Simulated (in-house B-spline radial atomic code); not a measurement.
# Sn⁺: a fraction of an electron removed from 5p

The exact energy is linear between whole electron numbers. How far does TPSSh stray from that for Sn⁺, with charge removed from 5p step by step?

Program: in-house B-spline radial atomic code version 1. Level of theory: non-relativistic TPSSh, spin-polarised, spherical fractional occupations, point nucleus, basis-set limit. These are calculated values, not measurements, unless marked.

**1. The atom as given**

* element: tin (Z = 50)
* charge: +1
* electrons: 49
* configuration: [Kr] 4d10 5s2 5p1
* Hamiltonian: non-relativistic
* nucleus: point

Outer shells as boxes (Hund's rule):

[Kr] 4d10 5s2 5p1
```
[Kr] core
4d [↑↓][↑↓][↑↓][↑↓][↑↓]
5s [↑↓]
5p [↑ ][  ][  ]
```

Where spins are not typed, each open shell is filled with up spins first.

**2. The start, at fraction 0**

Settings of the run:

```ini
Z = 50
electrons = 49.0
configuration = [Kr] 4d10 5s2 5p1
hamiltonian = nr
method = tpssh
spin_polarised = True
```

**3. 0.06 electron removed from 5p**

Settings of the run:

```ini
Z = 50
electrons = 48.94
configuration = [Kr] 4d10 5s2 5p0.94
hamiltonian = nr
method = tpssh
spin_polarised = True
```

**4. 0.18 electron removed from 5p**

Settings of the run:

```ini
Z = 50
electrons = 48.82
configuration = [Kr] 4d10 5s2 5p0.82
hamiltonian = nr
method = tpssh
spin_polarised = True
```

**5. 0.37 electron removed from 5p**

Settings of the run:

```ini
Z = 50
electrons = 48.63
configuration = [Kr] 4d10 5s2 5p0.63
hamiltonian = nr
method = tpssh
spin_polarised = True
```

**6. 0.48 electron removed from 5p**

Settings of the run:

```ini
Z = 50
electrons = 48.52
configuration = [Kr] 4d10 5s2 5p0.52
hamiltonian = nr
method = tpssh
spin_polarised = True
```

**7. 0.5 electron removed from 5p**

Settings of the run:

```ini
Z = 50
electrons = 48.5
configuration = [Kr] 4d10 5s2 5p0.5
hamiltonian = nr
method = tpssh
spin_polarised = True
```

**8. 0.54 electron removed from 5p**

Settings of the run:

```ini
Z = 50
electrons = 48.46
configuration = [Kr] 4d10 5s2 5p0.46
hamiltonian = nr
method = tpssh
spin_polarised = True
```

**9. 0.69 electron removed from 5p**

Settings of the run:

```ini
Z = 50
electrons = 48.31
configuration = [Kr] 4d10 5s2 5p0.31
hamiltonian = nr
method = tpssh
spin_polarised = True
```

**10. 0.78 electron removed from 5p**

Settings of the run:

```ini
Z = 50
electrons = 48.22
configuration = [Kr] 4d10 5s2 5p0.22
hamiltonian = nr
method = tpssh
spin_polarised = True
```

**11. 0.99 electron removed from 5p**

Settings of the run:

```ini
Z = 50
electrons = 48.01
configuration = [Kr] 4d10 5s2 5p0.01
hamiltonian = nr
method = tpssh
spin_polarised = True
```

**12. 1 electron removed from 5p**

Settings of the run:

```ini
Z = 50
electrons = 48.0
configuration = [Kr] 4d10 5s2
hamiltonian = nr
method = tpssh
spin_polarised = True
```

Before running: How does the energy change with the fraction, and which way and how far does it bend from the straight line between the ends?

As calculated:

| fraction | energy change (eV) | less the straight line (eV) | level 5p up (eV) | sum of <r²> (bohr²) |
| --- | --- | --- | --- | --- |
| 0 | 0.0000 | 0.0000 | -10.546 | 46.344 |
| 0.06 | 0.6444 | -0.1855 | -10.934 | 45.586 |
| 0.18 | 2.0032 | -0.4864 | -11.714 | 44.113 |
| 0.37 | 4.3471 | -0.7704 | -12.961 | 41.888 |
| 0.48 | 5.8128 | -0.8262 | -13.688 | 40.655 |
| 0.5 | 6.0878 | -0.8277 | -13.820 | 40.435 |
| 0.54 | 6.6459 | -0.8228 | -14.085 | 39.998 |
| 0.69 | 8.8335 | -0.7099 | -15.083 | 38.402 |
| 0.78 | 10.2180 | -0.5702 | -15.684 | 37.474 |
| 0.99 | 13.6598 | -0.0330 | -17.097 | 35.388 |
| 1 | 13.8311 | 0.0000 | empty | 35.292 |

What this shows: From fraction 0 to 1 the energy changes by 13.831 eV. It sags under the straight line by up to 0.83 eV (at 0.5); exact theory is straight between whole electron numbers, so this convex bend is an error (delocalisation) that favours fractional charges. Slater's transition state, the slope from the orbital energy at fraction 0.5 (Janak's theorem), gives 13.820 eV for the whole step. The tabulated ionisation energy is 14.6331 ± 9e-05 eV (measured; NIST Atomic Spectra Database), so the whole step is off by -0.80 eV, and minus the highest level at fraction 0 (10.546 eV) by -4.09 eV. These runs leave out relativity, which matters at this nuclear charge. Open shells are averaged (over orientations, and over spins where the run is restricted), while tables refer to the lowest levels. Here exact exchange is taken at spherical fractional occupations, which leaves self-interaction in open p, d and f shells; that spoils the energies somewhat, at whole numbers too.

**Sources of the measured values.**

NIST Atomic Spectra Database reports: ionisation energy of Sn⁺ 14.6331 eV.

Time and hardware: 11 timed runs behind this took 0.23 to 0.36 s of wall time each (median 0.27 s), on one thread (processor not recorded).
